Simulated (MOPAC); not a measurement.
**C8H16 (2,2-dimethylhex-3-ene) at PM7-**

What is the adiabatic ionisation energy of C8H16 (2,2-dimethylhex-3-ene) at PM7-? 

The results are computed with MOPAC 23.2.5.

13 further runs of the same task are left out: 13 set aside as unsound or not needed.

**What was measured.**

From CRC Handbook of Chemistry and Physics, for the gas at 298.15 K: heat of formation -25.7 kcal/mol.

How close the calculation comes is told below.

## Step 1: The structure to begin with

C8H16: 24 atoms, total charge 0, spin state singlet. As SMILES, `CC/C=C/C(C)(C)C`. All atoms were displaced at random from a relaxed shape. The run starts from this shape.

Some bond lengths: C1–C2 1.531 Å, C2–C3 1.522 Å, C3–C4 1.313 Å, C4–C5 1.501 Å, C5–C6 1.544 Å, C5–C7 1.514 Å, C5–C8 1.540 Å, C1–H9 1.074 Å, C1–H10 1.081 Å, C1–H11 1.104 Å, C2–H12 1.063 Å, C2–H13 1.078 Å, C3–H14 1.064 Å, C4–H15 1.099 Å, C6–H16 1.085 Å, C6–H17 1.113 Å. Some angles: C1–C2–C3 110.6°, C2–C3–C4 122.7°, C3–C4–C5 127.8°, C4–C5–C6 112.1°, C4–C5–C7 108.4°, C4–C5–C8 108.9°, C6–C5–C7 108.9°, C6–C5–C8 108.9°, C7–C5–C8 109.6°, C1–C2–H12 110.0°.

## Step 2: A geometry optimisation at PM7-

Input file input.mop:

```
PM7- EF BONDS SINGLET DISP CYCLES=300 GRADIENTS GNORM=0.05 AUX(PRECISION=6) THREADS=1

CC/C=C/C(C)(C)C
C     -0.398737    -1.725003    -3.030681
C      0.686063    -0.901482    -2.332270
C      0.376997    -0.756437    -0.848895
C      0.254945     0.411094    -0.260775
C     -0.039270     0.687491     1.184724
C     -0.276182    -0.609122     1.988539
C     -1.282393     1.547720     1.263025
C      1.151563     1.444950     1.799789
H     -0.210596    -1.838743    -4.082433
H     -0.504450    -2.704757    -2.585669
H     -1.378651    -1.223190    -2.942612
H      0.769222     0.054345    -2.790648
H      1.620784    -1.426914    -2.443285
H      0.221488    -1.678433    -0.342034
H      0.406678     1.339400    -0.829523
H     -1.115336    -1.152155     1.566263
H      0.618690    -1.269949     1.960154
H     -0.505959    -0.359535     3.016093
H     -1.522157     1.823558     2.313055
H     -1.118496     2.497556     0.724681
H     -2.146949     1.046510     0.825284
H      0.951418     1.652491     2.840493
H      2.063124     0.816002     1.739958
H      1.351495     2.327854     1.272847
```

Started as:

```bash
$ mopac input.mop
```

input.out:

```text
MOPAC v23.2.5
PM7- CALCULATION RESULTS

 *  PM7        - The PM7 Hamiltonian to be used
 *  SINGLET    - SPIN STATE DEFINED AS A SINGLET
 *  EF         - USE EF ROUTINE FOR MINIMUM SEARCH
 *  THREADS=1  - MULTI-THREADING NOT USED
 *  CYCLES=    - DO A MAXIMUM OF 300 STEPS
 *  GNORM      - EXIT WHEN GRADIENT NORM DROPS BELOW 0.050
 *  AUX        - OUTPUT AUXILIARY INFORMATION
 *  GRADIENTS  - ALL GRADIENTS TO BE PRINTED
 *  DISP       - PRINT DISPERSION AND HYDROGEN BOND ENERGIES
 *  BONDS      - FINAL BOND-ORDER MATRIX TO BE PRINTED
PM7- EF BONDS SINGLET DISP CYCLES=300 GRADIENTS GNORM=0.05 AUX(PRECISION=6) THREADS=1

 CC/C=C/C(C)(C)C
   ATOM   CHEMICAL          X               Y               Z
  NUMBER   SYMBOL      (ANGSTROMS)     (ANGSTROMS)     (ANGSTROMS)

     1       C         -0.39873700  *  -1.72500300  *  -3.03068100  *
     2       C          0.68606300  *  -0.90148200  *  -2.33227000  *
     3       C          0.37699700  *  -0.75643700  *  -0.84889500  *
[... 20 lines of this table left out ...]
    24       H          1.35149500  *   2.32785400  *   1.27284700  *

          CARTESIAN COORDINATES

    NO.       ATOM           X           Y           Z

     1         C         -0.3987     -1.7250     -3.0307
     2         C          0.6861     -0.9015     -2.3323
     3         C          0.3770     -0.7564     -0.8489
[... 20 lines of this table left out ...]
    24         H          1.3515      2.3279      1.2728

           Empirical Formula: C8 H16  =    24 atoms

      MOLECULAR POINT GROUP   :   C1

 SINGLET STATE CALCULATION

      RHF CALCULATION, NO. OF DOUBLY OCCUPIED LEVELS = 24

          Geometry optimization using EF

          DIAGONAL MATRIX USED AS START HESSIAN

 CYCLE:     1 TIME:   0.008 TIME LEFT:  2.00D  GRAD.:   202.023 HEAT: -18.69055
 CYCLE:     2 TIME:   0.016 TIME LEFT:  2.00D  GRAD.:   120.302 HEAT: -19.37791
 CYCLE:     3 TIME:   0.000 TIME LEFT:  2.00D  GRAD.:    57.775 HEAT: -22.12488
 CYCLE:     4 TIME:   0.008 TIME LEFT:  2.00D  GRAD.:    24.250 HEAT: -22.78451
 CYCLE:     5 TIME:   0.008 TIME LEFT:  2.00D  GRAD.:    31.987 HEAT: -22.94957
 CYCLE:     6 TIME:   0.008 TIME LEFT:  2.00D  GRAD.:    17.058 HEAT: -23.07743
 CYCLE:     7 TIME:   0.008 TIME LEFT:  2.00D  GRAD.:    15.163 HEAT: -23.16511
 CYCLE:     8 TIME:   0.000 TIME LEFT:  2.00D  GRAD.:    11.619 HEAT: -23.20023
 CYCLE:     9 TIME:   0.008 TIME LEFT:  2.00D  GRAD.:     6.715 HEAT: -23.24313
 CYCLE:    10 TIME:   0.008 TIME LEFT:  2.00D  GRAD.:     3.689 HEAT: -23.25623
 CYCLE:    11 TIME:   0.000 TIME LEFT:  2.00D  GRAD.:     4.277 HEAT: -23.26447
 CYCLE:    12 TIME:   0.008 TIME LEFT:  2.00D  GRAD.:     3.001 HEAT: -23.27196
 CYCLE:    13 TIME:   0.008 TIME LEFT:  2.00D  GRAD.:     4.540 HEAT: -23.27174
 CYCLE:    14 TIME:   0.000 TIME LEFT:  2.00D  GRAD.:     3.120 HEAT: -23.27778
 CYCLE:    15 TIME:   0.008 TIME LEFT:  2.00D  GRAD.:     5.328 HEAT: -23.27376
 CYCLE:    16 TIME:   0.000 TIME LEFT:  2.00D  GRAD.:     3.033 HEAT: -23.28141
 CYCLE:    17 TIME:   0.008 TIME LEFT:  2.00D  GRAD.:     5.133 HEAT: -23.27747
 CYCLE:    18 TIME:   0.000 TIME LEFT:  2.00D  GRAD.:     1.802 HEAT: -23.28639
 CYCLE:    19 TIME:   0.008 TIME LEFT:  2.00D  GRAD.:     3.154 HEAT: -23.28519
 CYCLE:    20 TIME:   0.008 TIME LEFT:  2.00D  GRAD.:     0.917 HEAT: -23.28973
 CYCLE:    21 TIME:   0.000 TIME LEFT:  2.00D  GRAD.:     1.294 HEAT: -23.29177
 CYCLE:    22 TIME:   0.008 TIME LEFT:  2.00D  GRAD.:     2.020 HEAT: -23.29554
 CYCLE:    23 TIME:   0.000 TIME LEFT:  2.00D  GRAD.:     1.472 HEAT: -23.29824
 CYCLE:    24 TIME:   0.008 TIME LEFT:  2.00D  GRAD.:     1.082 HEAT: -23.29922
 CYCLE:    25 TIME:   0.008 TIME LEFT:  2.00D  GRAD.:     0.805 HEAT: -23.30005
 CYCLE:    26 TIME:   0.000 TIME LEFT:  2.00D  GRAD.:     0.727 HEAT: -23.30093
 CYCLE:    27 TIME:   0.008 TIME LEFT:  2.00D  GRAD.:     0.688 HEAT: -23.30208
 CYCLE:    28 TIME:   0.000 TIME LEFT:  2.00D  GRAD.:     0.868 HEAT: -23.30349
 CYCLE:    29 TIME:   0.008 TIME LEFT:  2.00D  GRAD.:     0.663 HEAT: -23.30408
 CYCLE:    30 TIME:   0.000 TIME LEFT:  2.00D  GRAD.:     0.617 HEAT: -23.30453
 CYCLE:    31 TIME:   0.008 TIME LEFT:  2.00D  GRAD.:     0.405 HEAT: -23.30505
 CYCLE:    32 TIME:   0.000 TIME LEFT:  2.00D  GRAD.:     0.387 HEAT: -23.30537
 CYCLE:    33 TIME:   0.008 TIME LEFT:  2.00D  GRAD.:     0.497 HEAT: -23.30618
[... 70 lines left out ...]
          FINAL HEAT OF FORMATION =        -23.31566 KCAL/MOL =     -97.55273 KJ/MOL
[... 1 line left out ...]
          TOTAL ENERGY            =     -27651.71856 KCAL/MOL = ELECTRONIC ENERGY + CORE-CORE REPULSION
[... 2 lines left out ...]
          DISPERSION ENERGY       =          0.00000 KCAL/MOL
                              SUM =        -23.31566 KCAL/MOL = FINAL HEAT OF FORMATION
[... 1 line left out ...]
          TOTAL ENERGY            =      -1199.09201 EV
          ELECTRONIC ENERGY       =      -6443.55723 EV
[... 8 lines left out ...]
          MOLECULAR WEIGHT        =        112.2144         POINT GROUP:  C1
[... 13 lines left out ...]
       FINAL  POINT  AND  DERIVATIVES
[... 45 lines left out ...]
     44         15  H    CARTESIAN Y     1.362214     -0.005309  KCAL/ANGSTROM
     45         15  H    CARTESIAN Z    -0.821410      0.000473  KCAL/ANGSTROM
     46         16  H    CARTESIAN X    -1.121687      0.019065  KCAL/ANGSTROM
     47         16  H    CARTESIAN Y    -1.170680     -0.006720  KCAL/ANGSTROM
     48         16  H    CARTESIAN Z     1.565717      0.002926  KCAL/ANGSTROM
     49         17  H    CARTESIAN X     0.604959      0.009142  KCAL/ANGSTROM
     50         17  H    CARTESIAN Y    -1.265906      0.006459  KCAL/ANGSTROM
     51         17  H    CARTESIAN Z     1.949939      0.003597  KCAL/ANGSTROM
     52         18  H    CARTESIAN X    -0.495386     -0.009466  KCAL/ANGSTROM
     53         18  H    CARTESIAN Y    -0.397721      0.005861  KCAL/ANGSTROM
     54         18  H    CARTESIAN Z     3.024100      0.001643  KCAL/ANGSTROM
     55         19  H    CARTESIAN X    -1.564902     -0.002082  KCAL/ANGSTROM
     56         19  H    CARTESIAN Y     1.774191     -0.008303  KCAL/ANGSTROM
     57         19  H    CARTESIAN Z     2.296218      0.002706  KCAL/ANGSTROM
     58         20  H    CARTESIAN X    -1.140395     -0.006620  KCAL/ANGSTROM
     59         20  H    CARTESIAN Y     2.521652      0.006884  KCAL/ANGSTROM
     60         20  H    CARTESIAN Z     0.752794      0.005595  KCAL/ANGSTROM
     61         21  H    CARTESIAN X    -2.140181     -0.006006  KCAL/ANGSTROM
     62         21  H    CARTESIAN Y     1.065357      0.011611  KCAL/ANGSTROM
     63         21  H    CARTESIAN Z     0.781053     -0.001988  KCAL/ANGSTROM
     64         22  H    CARTESIAN X     0.983053     -0.002840  KCAL/ANGSTROM
     65         22  H    CARTESIAN Y     1.643048      0.004115  KCAL/ANGSTROM
     66         22  H    CARTESIAN Z     2.874550     -0.002629  KCAL/ANGSTROM
     67         23  H    CARTESIAN X     2.081692     -0.006980  KCAL/ANGSTROM
     68         23  H    CARTESIAN Y     0.838527     -0.007796  KCAL/ANGSTROM
     69         23  H    CARTESIAN Z     1.745580     -0.001940  KCAL/ANGSTROM
     70         24  H    CARTESIAN X     1.348421      0.005069  KCAL/ANGSTROM
     71         24  H    CARTESIAN Y     2.387563     -0.003493  KCAL/ANGSTROM
     72         24  H    CARTESIAN Z     1.315121     -0.003385  KCAL/ANGSTROM

   ATOM   CHEMICAL          X               Y               Z
  NUMBER   SYMBOL      (ANGSTROMS)     (ANGSTROMS)     (ANGSTROMS)

     1       C         -0.40487109  *  -1.74875398  *  -3.02256771  *
     2       C          0.66314232  *  -0.90568600  *  -2.32055821  *
     3       C          0.33537432  *  -0.74634117  *  -0.86887942  *
[... 20 lines of this table left out ...]
    24       H          1.34842064  *   2.38756303  *   1.31512118  *

                             CARTESIAN COORDINATES

   1    C       -0.404871088    -1.748753978    -3.022567707
   2    C        0.663142317    -0.905686003    -2.320558214
   3    C        0.335374319    -0.746341168    -0.868879415
[... 20 lines of this table left out ...]
  24    H        1.348420645     2.387563028     1.315121178

           Empirical Formula: C8 H16  =    24 atoms

      MOLECULAR POINT GROUP   :   C1

                  EIGENVALUES
 -29.82107 -28.11641 -24.97180 -23.98195 -23.86656 -21.47840 -19.41511 -17.97627
 -16.08087 -15.56139 -15.05726 -14.82883 -14.39157 -13.38955 -13.23826 -13.10259
 -12.76351 -12.61700 -12.38881 -11.82620 -11.71941 -11.38839 -11.05935  -9.57788
   1.31023   4.08474   4.17843   4.31835   4.42476   4.80681   5.35780   5.48453
   5.89981   5.91473   5.96028   5.98704   6.03597   6.03745   6.04570   6.07639
   6.17298   6.48865   6.60386   6.72584   7.04939   7.07158   7.20598   7.22866

              NET ATOMIC CHARGES AND DIPOLE CONTRIBUTIONS

  ATOM NO.   TYPE          CHARGE      No. of ELECS.   s-Pop       p-Pop
    1          C          -0.430135        4.4301     1.05159     3.37854
    2          C          -0.260212        4.2602     1.05086     3.20936
    3          C          -0.158555        4.1586     1.08986     3.06870
[... 20 lines of this table left out ...]
   24          H           0.143536        0.8565     0.85646
 DIPOLE           X         Y         Z       TOTAL
 POINT-CHG.    -0.010    -0.031    -0.010     0.034
 HYBRID        -0.034     0.000     0.002     0.034
 SUM           -0.044    -0.031    -0.008     0.054

          ATOMIC ORBITAL ELECTRON POPULATIONS

     Atom    s        px        py        pz
    1  C   1.05159   1.11034   1.13134   1.13686
    2  C   1.05086   1.07565   1.12140   1.01230
    3  C   1.08986   1.01053   1.05674   1.00142
[... 4 lines of this table left out ...]
    8  C   1.05927   1.10339   1.14426   1.15280
    9  H   0.86013
   10  H   0.85768
   11  H   0.85373
   12  H   0.86001
   13  H   0.85597
   14  H   0.85431
   15  H   0.85686
   16  H   0.85424
   17  H   0.85420
   18  H   0.85491
   19  H   0.85495
   20  H   0.85625
   21  H   0.85291
   22  H   0.85528
   23  H   0.85307
   24  H   0.85646

          BONDING CONTRIBUTION OF EACH M.O.

  1.9718  2.0073  1.9984  2.0393  2.0468  2.0028  1.9661  1.9588  1.9510  1.9644
  1.9414  1.9318  1.9293  1.9458  1.9529  1.9196  1.9555  1.9169  1.9584  1.9725
  1.9735  1.9955  2.0175  1.9789 -2.0233 -1.9648 -1.9655 -1.9623 -1.9856 -2.0123
 -2.0421 -1.9471 -1.9671 -1.9749 -1.9679 -1.9702 -1.9822 -1.9883 -1.9791 -1.9755
 -1.9783 -2.0023 -1.9534 -1.9818 -1.9178 -1.9233 -1.9150 -1.9160

            (VALENCIES)   BOND ORDERS

     1  C     (3.933)     2  C 1.000     9  H 0.973    10  H 0.973    11  H 0.972     4  C 0.012

     2  C     (3.961)     3  C 1.013     1  C 1.000    12  H 0.970    13  H 0.961     5  C 0.010
[... 43 lines of this table left out ...]
    24  H     (0.979)     8  C 0.971

 *                    *
 * JOB ENDED NORMALLY *
 *                    *

 TOTAL JOB TIME:             0.43 SECONDS

 == MOPAC DONE ==
```

Run time: 0.44 s. Hardware: 1 thread of Arm Neoverse V1, shared host.

Step by step:

| step | energy from the first frame kept (eV) | largest force (eV/Å) |
| --- | --- | --- |
| 0 | 0.0000 | 5.7471 |
| 4 | -0.1847 | 0.9624 |
| 8 | -0.1974 | 0.1687 |
| 12 | -0.1987 | 0.0949 |
| 16 | -0.1989 | 0.1141 |
| 20 | -0.1995 | 0.0232 |
| 24 | -0.1999 | 0.0165 |
| 28 | -0.2001 | 0.0138 |
| 32 | -0.2002 | 0.0076 |
| 36 | -0.2003 | 0.0084 |
| 40 | -0.2003 | 0.0045 |
| 44 | -0.2004 | 0.0032 |
| 48 | -0.2004 | 0.0029 |
| 52 | -0.2004 | 0.0027 |
| 56 | -0.2004 | 0.0033 |
| 60 | -0.2004 | 0.0049 |
| 64 | -0.2005 | 0.0038 |
| 68 | -0.2005 | 0.0023 |
| 72 | -0.2005 | 0.0020 |
| 76 | -0.2005 | 0.0026 |
| 80 | -0.2005 | 0.0036 |
| 84 | -0.2006 | 0.0013 |
| 88 | -0.2006 | 0.0012 |
| 89 | -0.2006 | 0.0009 |

After the run. Some bond lengths: C1–C2 1.531 Å, C2–C3 1.497 Å, C3–C4 1.335 Å, C4–C5 1.506 Å, C5–C6 1.536 Å, C5–C7 1.541 Å, C5–C8 1.541 Å, C1–H9 1.095 Å, C1–H10 1.095 Å, C1–H11 1.096 Å, C2–H12 1.108 Å, C2–H13 1.110 Å, C3–H14 1.087 Å, C4–H15 1.090 Å, C6–H16 1.095 Å, C6–H17 1.095 Å. Some angles: C1–C2–C3 110.5°, C2–C3–C4 122.7°, C3–C4–C5 125.7°, C4–C5–C6 113.2°, C4–C5–C7 108.0°, C4–C5–C8 108.1°, C6–C5–C7 109.0°, C6–C5–C8 108.9°, C7–C5–C8 109.7°, C1–C2–H12 109.7°.

[end of part 1 of 2]
